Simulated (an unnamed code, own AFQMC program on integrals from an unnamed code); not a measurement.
**PtN₂ (triplet): AFQMC on the coupled-cluster ladder at angle Pt1–N2–N3 = 123.5°, def2-SVP**

Aim: compute PtN₂ (triplet) with auxiliary-field quantum Monte Carlo on the same integrals as coupled cluster, and set the energies side by side.

Computed with the unnamed code, Gaussian basis, and an in-house AFQMC program on its integrals; all values are calculated. Level: def2-SVP, frozen cores.

The runs, in order: PBE (unrestricted); CCSD(T) on UHF; CCSDT(Q) on UHF; r2SCAN (unrestricted); PBE0 (unrestricted); B3LYP (unrestricted); wB97M-V (unrestricted); B2PLYP (unrestricted); Phaseless AFQMC, CISD trial on UHF.

3 further runs of the same task are left out: 3 that didn't finish.

**1. What is computed**

The geometry derives from a PBE0/def2-TZVP stationary point (not a proven minimum). One angle is set to the value named; bond lengths are kept. No spin-orbit coupling is included. Elements past krypton take def2 core potentials.

3 atoms, charge 0, spin multiplicity 3.

Atoms are counted from 1 here; the program's logs count them from 0.

Bond lengths: Pt1–N2 2.093 Å, N2–N3 1.097 Å. Angles: Pt1–N2–N3 123.5°.

**2. PBE (unrestricted)**

in.yaml

```yaml
crystal:
  periodic: [false, false, false]
  atoms:
    - {symbol: Pt, position_ang: [0.000000, 0.071223, 0.297820]}
    - {symbol: N, position_ang: [0.000000, -0.788598, -1.610096]}
    - {symbol: N, position_ang: [0.000000, -0.203392, -2.537919]}
basis:
  gaussian: {orbitals: def2-SVP}
magnetization: {spin_polarized: true, initial_magnetization: 2}
hamiltonian: {xc: {name: PBE}}
output: {orbitals: {seedname: orbitals}}
```

Launch:

```console
$ dft run in.yaml --threads 1 --pin off --events-out ev --progress --plain --max-ram 5632MiB --backend cpu
```

The log of the run:

```text
Functional definition: PBE
  name "PBE"
  cite "Perdew, Burke & Ernzerhof, Phys. Rev. Lett. 77, 3865 (1996) doi:10.1103/PhysRevLett.77.3865"
  parent pbe
  parameter kappa = 0.804
  parameter beta = 0.06672455060314922
  exchange = pbe_x(kappa = kappa, mu = beta*pi^2/3)
  correlation = pbe_c(beta = beta)
677 factors; their error is unknown
mean field evaluation 1: about -6218.3344 eV, gradient 2.3e1 eV
mean field evaluation 2: about -6213.9256 eV, gradient 3.6e1 eV
mean field evaluation 4: about -6220.8614 eV, gradient 8.6e0 eV
mean field evaluation 8: about -6221.2046 eV, gradient 2.4e0 eV
mean field evaluation 16: about -6221.2269 eV, gradient 1.0e0 eV
mean field evaluation 32: about -6221.1802 eV, gradient 4.2e-2 eV
mean field evaluation 64: about -6221.0189 eV, gradient 5.7e0 eV
mean field evaluation 96: about -6221.1800 eV, gradient 1.1e-1 eV
mean field evaluation 128: about -6221.1809 eV, gradient 1.8e-2 eV
mean field evaluation 160: about -6221.0964 eV, gradient 4.1e-1 eV
mean field -6221.18100347 eV, -228.6241850095 hartree, gradient 8.7e-6 eV, S^2 2.003287; 10 other end points of the search recorded, 0 dependent functions left out
reference -6221.18103780 eV, -228.6241862714 hartree; 17, 15 occupied and 43, 45 virtual orbitals, 677 factors
Total energy: -6221.18103780 eV, -228.6241862714 hartree
```

It took 26 s on 1 thread of AMD EPYC 7R13 (Zen 3), shared host; peak memory 1.6 GiB.

From the report: ⟨S²⟩ of the determinant 2.003 (pure triplet: 2.00).

**3. CCSD(T) on UHF**

in.yaml, as its differences from that of step 2:

```diff
@@ -9,3 +9,2 @@
 magnetization: {spin_polarized: true, initial_magnetization: 2}
-hamiltonian: {xc: {name: PBE}}
-output: {orbitals: {seedname: orbitals}}
+correlation: {method: ccsd_t, electrons: outside_noble_gas, hamiltonian_folder: ham}
```

Launch:

```console
$ dft run in.yaml --threads 1 --pin off --events-out ev --progress --plain --max-ram 16896MiB --backend cuda --devices 0, --max-vram 18GiB
```

The log of the run:

```text
Functional definition: HF
  name "HF"
  cite "Fock, Z. Phys. 61, 126 (1930) doi:10.1007/BF01340294"
  parent pbe
  exchange = exact_x
  correlation = 0
610 factors; integrals over basis functions are off by at most 9.5e-4 eV
mean field evaluation 1: about -6179.5881 eV, gradient 2.0e1 eV
mean field evaluation 2: about -6179.8275 eV, gradient 2.0e1 eV
mean field evaluation 4: about -6182.5499 eV, gradient 3.1e0 eV
mean field evaluation 8: about -6182.7261 eV, gradient 3.0e-1 eV
mean field evaluation 16: about -6182.7404 eV, gradient 8.7e-2 eV
mean field evaluation 32: about -6181.4079 eV, gradient 1.3e1 eV
mean field evaluation 64: about -6182.7405 eV, gradient 2.7e-2 eV
mean field evaluation 96: about -6182.7333 eV, gradient 5.2e-1 eV
mean field evaluation 128: about -6182.5949 eV, gradient 2.2e0 eV
mean field evaluation 160: about -6182.7331 eV, gradient 8.1e-1 eV
mean field evaluation 192: about -6182.7376 eV, gradient 4.3e-2 eV
mean field evaluation 224: about -6182.7378 eV, gradient 8.1e-2 eV
mean field evaluation 256: about -6182.7402 eV, gradient 2.7e-1 eV
mean field evaluation 288: about -6182.7395 eV, gradient 3.7e-2 eV
mean field evaluation 320: about -6182.5272 eV, gradient 2.4e-1 eV
mean field evaluation 352: about -6176.0285 eV, gradient 2.0e1 eV
mean field evaluation 384: about -6182.5092 eV, gradient 1.2e0 eV
mean field evaluation 416: about -6182.6303 eV, gradient 4.9e-3 eV
mean field evaluation 448: about -6182.5265 eV, gradient 9.8e-2 eV
mean field evaluation 480: about -6182.6105 eV, gradient 2.0e-1 eV
mean field evaluation 512: about -6182.4282 eV, gradient 5.0e-1 eV
mean field evaluation 544: about -6181.3413 eV, gradient 3.3e0 eV
mean field evaluation 576: about -6178.8936 eV, gradient 1.8e0 eV
mean field evaluation 608: about -6175.8047 eV, gradient 1.5e1 eV
mean field evaluation 640: about -6179.3170 eV, gradient 5.7e0 eV
mean field evaluation 672: about -6177.9618 eV, gradient 8.6e-2 eV
mean field evaluation 704: about -6179.4468 eV, gradient 9.6e-1 eV
mean field evaluation 736: about -6177.7112 eV, gradient 8.0e0 eV
mean field evaluation 768: about -6177.2735 eV, gradient 1.5e1 eV
mean field evaluation 800: about -6182.6090 eV, gradient 3.5e-1 eV
mean field evaluation 832: about -6182.4547 eV, gradient 1.4e-1 eV
mean field evaluation 864: about -6180.8030 eV, gradient 3.7e0 eV
mean field evaluation 896: about -6180.9574 eV, gradient 2.4e-1 eV
mean field evaluation 928: about -6180.5512 eV, gradient 7.6e-2 eV
mean field evaluation 960: about -6180.7527 eV, gradient 2.0e0 eV
mean field evaluation 992: about -6180.9577 eV, gradient 2.9e-4 eV
mean field evaluation 1024: about -6179.7221 eV, gradient 8.0e-4 eV
mean field evaluation 1056: about -6180.1972 eV, gradient 3.5e0 eV
mean field evaluation 1088: about -6179.5697 eV, gradient 3.2e-1 eV
mean field evaluation 1120: about -6179.4960 eV, gradient 3.7e-1 eV
mean field evaluation 1152: about -6179.5701 eV, gradient 1.4e1 eV
mean field evaluation 1184: about -6179.6882 eV, gradient 9.4e-4 eV
mean field -6182.74047269 eV, -227.2115215594 hartree, gradient 3.4e-6 eV, S^2 2.038452; 25 other end points of the search recorded, 0 dependent functions left out
determinant -6182.74047269 eV, -227.2115215594 hartree, with singles and doubles -6196.99307853 eV, -227.7352951632 hartree
determinant -6182.63030576 eV, -227.2074729993 hartree, with singles and doubles -6196.97340288 eV, -227.7345720964 hartree
determinant -6182.62910157 eV, -227.2074287461 hartree, with singles and doubles -6196.97151511 eV, -227.7345027223 hartree
determinant -6182.51967072 eV, -227.2034072366 hartree, with singles and doubles -6196.80996122 eV, -227.7285657263 hartree
determinant -6182.42911495 eV, -227.2000793733 hartree, with singles and doubles -6196.70524767 eV, -227.7247175744 hartree
determinant -6180.95774559 eV, -227.1460075468 hartree, with singles and doubles -6195.18671381 eV, -227.6689124842 hartree
determinant -6180.95508101 eV, -227.1459096252 hartree, with singles and doubles -6195.18640767 eV, -227.6689012336 hartree
determinant -6180.82828601 eV, -227.1412499951 hartree, with singles and doubles -6194.99450538 eV, -227.6618489548 hartree
determinant -6180.61519334 eV, -227.1334189837 hartree, with singles and doubles -6194.85891439 eV, -227.6568660778 hartree
determinant -6180.55165029 eV, -227.1310838199 hartree, with singles and doubles -6194.75871730 eV, -227.6531839026 hartree
determinant -6179.72208192 eV, -227.1005977446 hartree, with singles and doubles -6194.03793105 eV, -227.6266954964 hartree
determinant -6179.68817944 eV, -227.0993518514 hartree, with singles and doubles -6193.45884918 eV, -227.6054146302 hartree
determinant -6182.74047269 eV, -227.2115215594 hartree, with singles and doubles -6196.99829636 eV, -227.7354869150 hartree
determinant -6182.63030576 eV, -227.2074729993 hartree, with singles and doubles -6196.97640695 eV, -227.7346824941 hartree
determinant -6182.62910157 eV, -227.2074287461 hartree, with singles and doubles -6196.97466636 eV, -227.7346185283 hartree
determinant -6182.51967072 eV, -227.2034072366 hartree, with singles and doubles -6196.83255480 eV, -227.7293960250 hartree
determinant -6182.42911495 eV, -227.2000793733 hartree, with singles and doubles -6196.70771333 eV, -227.7248081854 hartree
6 core orbitals not correlated: weight in the atoms' cores, before any rotation towards them, 1.000 or more for the frozen orbitals, at most 0.000 for the correlated occupied ones
reference -6182.63030576 eV, -227.2074729993 hartree; 11, 9 occupied and 43, 45 virtual orbitals, 610 factors
second order -14.50633831 eV of doubles, -0.00000000 eV of singles
cycle   1  -14.34610232 eV  change   -1.1e-6 eV  update   4.6e-6
perturbative correction -0.52565116 eV, -0.0193173240 hartree
Total energy: -6197.50205924 eV, -227.7539998595 hartree
```

Run time: 46 s. Hardware: 1 × NVIDIA H100 80GB HBM3 with 1 thread of AMD EPYC 7R13 (Zen 3), shared host; peak host memory 1.6 GiB.

From the report: ⟨S²⟩ of the determinant 2.024 (pure triplet: 2.00); correlation -14.8718 eV; T1 0.024; largest double amplitude 0.09.

This run also writes the integrals to the folder ham.

**4. CCSDT(Q) on UHF**

in.yaml, as its differences from that of step 3:

```diff
@@ -9,2 +9,2 @@
 magnetization: {spin_polarized: true, initial_magnetization: 2}
-correlation: {method: ccsd_t, electrons: outside_noble_gas, hamiltonian_folder: ham}
+correlation: {method: ccsdt_q, electrons: outside_noble_gas}
```

Launched as before.

The log of the run:

```text
Functional definition: HF
  name "HF"
  cite "Fock, Z. Phys. 61, 126 (1930) doi:10.1007/BF01340294"
  parent pbe
  exchange = exact_x
  correlation = 0
1134 factors; integrals over basis functions are off by at most 1.4e-7 eV
mean field evaluation 1: about -6179.5881 eV, gradient 2.0e1 eV
mean field evaluation 2: about -6179.8276 eV, gradient 2.0e1 eV
mean field evaluation 4: about -6182.5501 eV, gradient 3.1e0 eV
mean field evaluation 8: about -6182.7263 eV, gradient 3.0e-1 eV
mean field evaluation 16: about -6182.7406 eV, gradient 8.7e-2 eV
mean field evaluation 32: about -6181.4079 eV, gradient 1.3e1 eV
mean field evaluation 64: about -6182.7406 eV, gradient 2.7e-2 eV
mean field evaluation 96: about -6182.7335 eV, gradient 5.2e-1 eV
mean field evaluation 128: about -6182.5951 eV, gradient 2.2e0 eV
mean field evaluation 160: about -6182.7333 eV, gradient 8.1e-1 eV
mean field evaluation 192: about -6182.7377 eV, gradient 4.3e-2 eV
mean field evaluation 224: about -6182.7379 eV, gradient 8.1e-2 eV
mean field evaluation 256: about -6182.7403 eV, gradient 2.7e-1 eV
mean field evaluation 288: about -6182.7397 eV, gradient 3.7e-2 eV
mean field evaluation 320: about -6182.5273 eV, gradient 2.4e-1 eV
mean field evaluation 352: about -6176.0287 eV, gradient 2.0e1 eV
mean field evaluation 384: about -6182.5094 eV, gradient 1.2e0 eV
mean field evaluation 416: about -6182.6304 eV, gradient 4.9e-3 eV
mean field evaluation 448: about -6182.5266 eV, gradient 9.8e-2 eV
mean field evaluation 480: about -6182.6106 eV, gradient 2.0e-1 eV
mean field evaluation 512: about -6182.4283 eV, gradient 5.0e-1 eV
mean field evaluation 544: about -6181.3415 eV, gradient 3.3e0 eV
mean field evaluation 576: about -6178.8938 eV, gradient 1.8e0 eV
mean field evaluation 608: about -6175.8049 eV, gradient 1.5e1 eV
mean field evaluation 640: about -6178.7307 eV, gradient 5.4e0 eV
mean field evaluation 672: about -6177.9602 eV, gradient 1.4e-1 eV
mean field evaluation 704: about -6179.3567 eV, gradient 1.3e0 eV
mean field evaluation 736: about -6179.6883 eV, gradient 1.6e-3 eV
mean field evaluation 768: about -6177.5917 eV, gradient 1.5e1 eV
mean field evaluation 800: about -6182.5961 eV, gradient 6.3e-1 eV
mean field evaluation 832: about -6182.4525 eV, gradient 1.4e-1 eV
mean field evaluation 864: about -6182.5198 eV, gradient 1.6e-4 eV
mean field evaluation 896: about -6180.9540 eV, gradient 2.0e-1 eV
mean field evaluation 928: about -6180.5491 eV, gradient 3.6e-1 eV
mean field evaluation 960: about -6180.7988 eV, gradient 5.4e-1 eV
mean field evaluation 992: about -6180.9578 eV, gradient 1.3e-1 eV
mean field evaluation 1024: about -6179.7222 eV, gradient 9.7e-3 eV
mean field evaluation 1056: about -6180.5572 eV, gradient 1.1e0 eV
mean field evaluation 1088: about -6179.4912 eV, gradient 3.0e0 eV
mean field evaluation 1120: about -6179.5822 eV, gradient 4.6e-1 eV
mean field evaluation 1152: about -6180.6850 eV, gradient 1.2e1 eV
mean field evaluation 1184: about -6180.6153 eV, gradient 1.7e-4 eV
mean field -6182.74061422 eV, -227.2115267604 hartree, gradient 3.4e-6 eV, S^2 2.038450; 25 other end points of the search recorded, 0 dependent functions left out
determinant -6182.74061422 eV, -227.2115267604 hartree, with singles and doubles -6196.99322959 eV, -227.7353007146 hartree
determinant -6182.63043228 eV, -227.2074776490 hartree, with singles and doubles -6196.97354039 eV, -227.7345771497 hartree
determinant -6182.62922910 eV, -227.2074334327 hartree, with singles and doubles -6196.97165291 eV, -227.7345077861 hartree
determinant -6182.51979916 eV, -227.2034119568 hartree, with singles and doubles -6196.81010378 eV, -227.7285709653 hartree
determinant -6182.42924409 eV, -227.2000841192 hartree, with singles and doubles -6196.70538921 eV, -227.7247227758 hartree
determinant -6180.95787064 eV, -227.1460121421 hartree, with singles and doubles -6195.18684936 eV, -227.6689174656 hartree
determinant -6180.95520638 eV, -227.1459142324 hartree, with singles and doubles -6195.18654378 eV, -227.6689062356 hartree
determinant -6180.82840485 eV, -227.1412543622 hartree, with singles and doubles -6194.99463829 eV, -227.6618538390 hartree
determinant -6180.61531086 eV, -227.1334233027 hartree, with singles and doubles -6194.85904154 eV, -227.6568707502 hartree
determinant -6180.55176381 eV, -227.1310879915 hartree, with singles and doubles -6194.75884214 eV, -227.6531884902 hartree
determinant -6179.72220216 eV, -227.1006021632 hartree, with singles and doubles -6194.03806105 eV, -227.6267002738 hartree
determinant -6179.68834263 eV, -227.0993578483 hartree, with singles and doubles -6193.45897749 eV, -227.6054193456 hartree
determinant -6182.74061422 eV, -227.2115267604 hartree, with singles and doubles -6196.99844590 eV, -227.7354924102 hartree
determinant -6182.63043228 eV, -227.2074776490 hartree, with singles and doubles -6196.97654418 eV, -227.7346875369 hartree
determinant -6182.62922910 eV, -227.2074334327 hartree, with singles and doubles -6196.97480440 eV, -227.7346236012 hartree
determinant -6182.51979916 eV, -227.2034119568 hartree, with singles and doubles -6196.83270281 eV, -227.7294014643 hartree
determinant -6182.42924409 eV, -227.2000841192 hartree, with singles and doubles -6196.70785421 eV, -227.7248133627 hartree
6 core orbitals not correlated: weight in the atoms' cores, before any rotation towards them, 1.000 or more for the frozen orbitals, at most 0.000 for the correlated occupied ones
reference -6182.63043228 eV, -227.2074776490 hartree; 11, 9 occupied and 43, 45 virtual orbitals, 1134 factors
second order -14.50636044 eV of doubles, -0.00000000 eV of singles
cycle   1  -13.74612447 eV  change    7.6e-1 eV  update   1.3e-1
cycle   2  -14.45986677 eV  change   -7.1e-1 eV  update   7.6e-2
cycle   3  -14.79847350 eV  change   -3.4e-1 eV  update   3.3e-2
cycle   4  -14.89480910 eV  change   -9.6e-2 eV  update   2.1e-2
cycle   5  -14.86885831 eV  change    2.6e-2 eV  update   1.0e-2
cycle   6  -14.86317599 eV  change    5.7e-3 eV  update   7.2e-3
cycle   7  -14.87173364 eV  change   -8.6e-3 eV  update   3.8e-3
cycle   8  -14.87981024 eV  change   -8.1e-3 eV  update   2.8e-3
cycle   9  -14.87783224 eV  change    2.0e-3 eV  update   1.8e-3
cycle  10  -14.87799730 eV  change   -1.7e-4 eV  update   1.2e-3
cycle  11  -14.87668146 eV  change    1.3e-3 eV  update   8.0e-4
cycle  12  -14.87558758 eV  change    1.1e-3 eV  update   4.7e-4
cycle  13  -14.87596783 eV  change   -3.8e-4 eV  update   3.1e-4
cycle  14  -14.87622562 eV  change   -2.6e-4 eV  update   2.5e-4
cycle  15  -14.87615612 eV  change    7.0e-5 eV  update   2.1e-4
cycle  16  -14.87613766 eV  change    1.8e-5 eV  update   1.8e-4
cycle  17  -14.87612992 eV  change    7.7e-6 eV  update   1.6e-4
cycle  18  -14.87609179 eV  change    3.8e-5 eV  update   1.3e-4
cycle  19  -14.87603689 eV  change    5.5e-5 eV  update   1.2e-4
cycle  20  -14.87608341 eV  change   -4.7e-5 eV  update   1.0e-4
cycle  21  -14.87614124 eV  change   -5.8e-5 eV  update   9.1e-5
cycle  22  -14.87615396 eV  change   -1.3e-5 eV  update   7.9e-5
cycle  23  -14.87614814 eV  change    5.8e-6 eV  update   6.4e-5
cycle  24  -14.87615439 eV  change   -6.2e-6 eV  update   5.4e-5
cycle  25  -14.87612886 eV  change    2.6e-5 eV  update   3.8e-5
cycle  26  -14.87611132 eV  change    1.8e-5 eV  update   2.7e-5
cycle  27  -14.87611927 eV  change   -7.9e-6 eV  update   2.1e-5
cycle  28  -14.87612577 eV  change   -6.5e-6 eV  update   1.5e-5
cycle  29  -14.87612300 eV  change    2.8e-6 eV  update   9.8e-6
cycle  30  -14.87612356 eV  change   -5.6e-7 eV  update   6.1e-6
cycle  31  -14.87612467 eV  change   -1.1e-6 eV  update   4.7e-6
cycle  32  -14.87612307 eV  change    1.6e-6 eV  update   3.4e-6
cycle  33  -14.87612235 eV  change    7.3e-7 eV  update   2.7e-6
cycle  34  -14.87612285 eV  change   -5.1e-7 eV  update   2.2e-6
perturbative correction -0.06281694 eV, -0.0023084799 hartree
Total energy: -6197.56937208 eV, -227.7564735604 hartree
```

Run time: 66 s. Hardware: 1 × NVIDIA H100 80GB HBM3 with 1 thread of AMD EPYC 7R13 (Zen 3), shared host; peak host memory 1.6 GiB.

From the report: ⟨S²⟩ of the determinant 2.024 (pure triplet: 2.00); correlation -14.9389 eV; T1 0.022; largest double amplitude 0.09.

**5. r2SCAN (unrestricted)**

in.yaml, as its differences from that of step 4:

```diff
@@ -9,2 +9,2 @@
 magnetization: {spin_polarized: true, initial_magnetization: 2}
-correlation: {method: ccsdt_q, electrons: outside_noble_gas}
+hamiltonian: {xc: {name: r2SCAN}}
```

Launch:

```console
$ dft run in.yaml --threads 1 --pin off --events-out ev --progress --plain --max-ram 5632MiB --backend cpu
```

The log of the run:

```text
Functional definition: r2SCAN
  name "r2SCAN"
  cite "Furness, Kaplan, Ning, Perdew & Sun, J. Phys. Chem. Lett. 11, 8208 (2020) doi:10.1021/acs.jpclett.0c02405"
  cite "Furness, Kaplan, Ning, Perdew & Sun, J. Phys. Chem. Lett. 11, 9248 (2020) doi:10.1021/acs.jpclett.0c03077"
  parent r2scan
  parameter k0 = 0.174
  parameter k1 = 0.065
  parameter a1 = 4.9479
  exchange = r2scan_x(k0 = k0, k1 = k1, a1 = a1)
  correlation = r2scan_c
677 factors; their error is unknown
mean field evaluation 1: about -6220.7453 eV, gradient 2.0e1 eV
mean field evaluation 2: about -6218.9045 eV, gradient 2.8e1 eV
mean field evaluation 4: about -6222.8364 eV, gradient 3.3e0 eV
mean field evaluation 8: about -6222.8940 eV, gradient 3.8e-1 eV
mean field evaluation 16: about -6222.8914 eV, gradient 4.0e-2 eV
mean field evaluation 32: about -6222.8914 eV, gradient 8.4e-4 eV
mean field evaluation 64: about -6222.4828 eV, gradient 6.5e0 eV
mean field evaluation 96: about -6222.8679 eV, gradient 1.5e0 eV
mean field evaluation 128: about -6222.8906 eV, gradient 1.9e-3 eV
mean field evaluation 160: about -6222.3407 eV, gradient 6.3e0 eV
mean field evaluation 192: about -6222.8914 eV, gradient 1.7e-3 eV
mean field evaluation 224: about -6222.5700 eV, gradient 4.9e0 eV
mean field evaluation 256: about -6222.8255 eV, gradient 2.2e-1 eV
mean field evaluation 288: about -6222.8062 eV, gradient 4.1e-1 eV
mean field -6222.89169519 eV, -228.6870517707 hartree, gradient 2.6e-6 eV, S^2 2.005989; 16 other end points of the search recorded, 0 dependent functions left out
reference -6222.89171002 eV, -228.6870523156 hartree; 17, 15 occupied and 43, 45 virtual orbitals, 677 factors
Total energy: -6222.89171002 eV, -228.6870523156 hartree
```

Wall time 2.1 min (1 thread of AMD EPYC 7R13 (Zen 3), shared host); peak memory 1.6 GiB.

From the report: ⟨S²⟩ of the determinant 2.006 (pure triplet: 2.00).

**6. PBE0 (unrestricted)**

in.yaml, as its differences from that of step 5:

```diff
@@ -9,2 +9,3 @@
 magnetization: {spin_polarized: true, initial_magnetization: 2}
-hamiltonian: {xc: {name: r2SCAN}}
+hamiltonian: {xc: {name: PBE0}}
+output: {orbitals: {seedname: orbitals}}
```

Launched as before.

The log of the run:

```text
Functional definition: PBE0
  name "PBE0"
  cite "Adamo & Barone, J. Chem. Phys. 110, 6158 (1999) doi:10.1063/1.478522"
  cite "Perdew, Burke & Ernzerhof, Phys. Rev. Lett. 77, 3865 (1996) doi:10.1103/PhysRevLett.77.3865"
  parent pbe
  parameter a = 0.25
  parameter kappa = 0.804
  parameter beta = 0.06672455060314922
  exchange = (1 - a)*pbe_x(kappa = kappa, mu = beta*pi^2/3) + a*exact_x
  correlation = pbe_c(beta = beta)
610 factors; integrals over basis functions are off by at most 9.5e-4 eV
mean field evaluation 1: about -6217.8468 eV, gradient 1.7e1 eV
mean field evaluation 2: about -6218.0000 eV, gradient 1.7e1 eV
mean field evaluation 4: about -6219.3202 eV, gradient 1.9e0 eV
mean field evaluation 8: about -6219.5093 eV, gradient 4.0e-1 eV
mean field evaluation 16: about -6219.5130 eV, gradient 2.9e-2 eV
mean field evaluation 32: about -6219.5136 eV, gradient 6.9e-4 eV
mean field evaluation 64: about -6219.4846 eV, gradient 1.6e0 eV
mean field evaluation 96: about -6219.4802 eV, gradient 1.6e0 eV
mean field -6219.51356683 eV, -228.5629078434 hartree, gradient 9.0e-6 eV, S^2 2.004641; 5 other end points of the search recorded, 0 dependent functions left out
reference -6219.51359351 eV, -228.5629088239 hartree; 17, 15 occupied and 43, 45 virtual orbitals, 610 factors
Total energy: -6219.51359351 eV, -228.5629088239 hartree
```

Run time: 25 s. Hardware: 1 thread of AMD EPYC 7R13 (Zen 3), shared host; peak memory 1.7 GiB.

From the report: ⟨S²⟩ of the determinant 2.005 (pure triplet: 2.00).

(Part 1 of 2 ends here.)
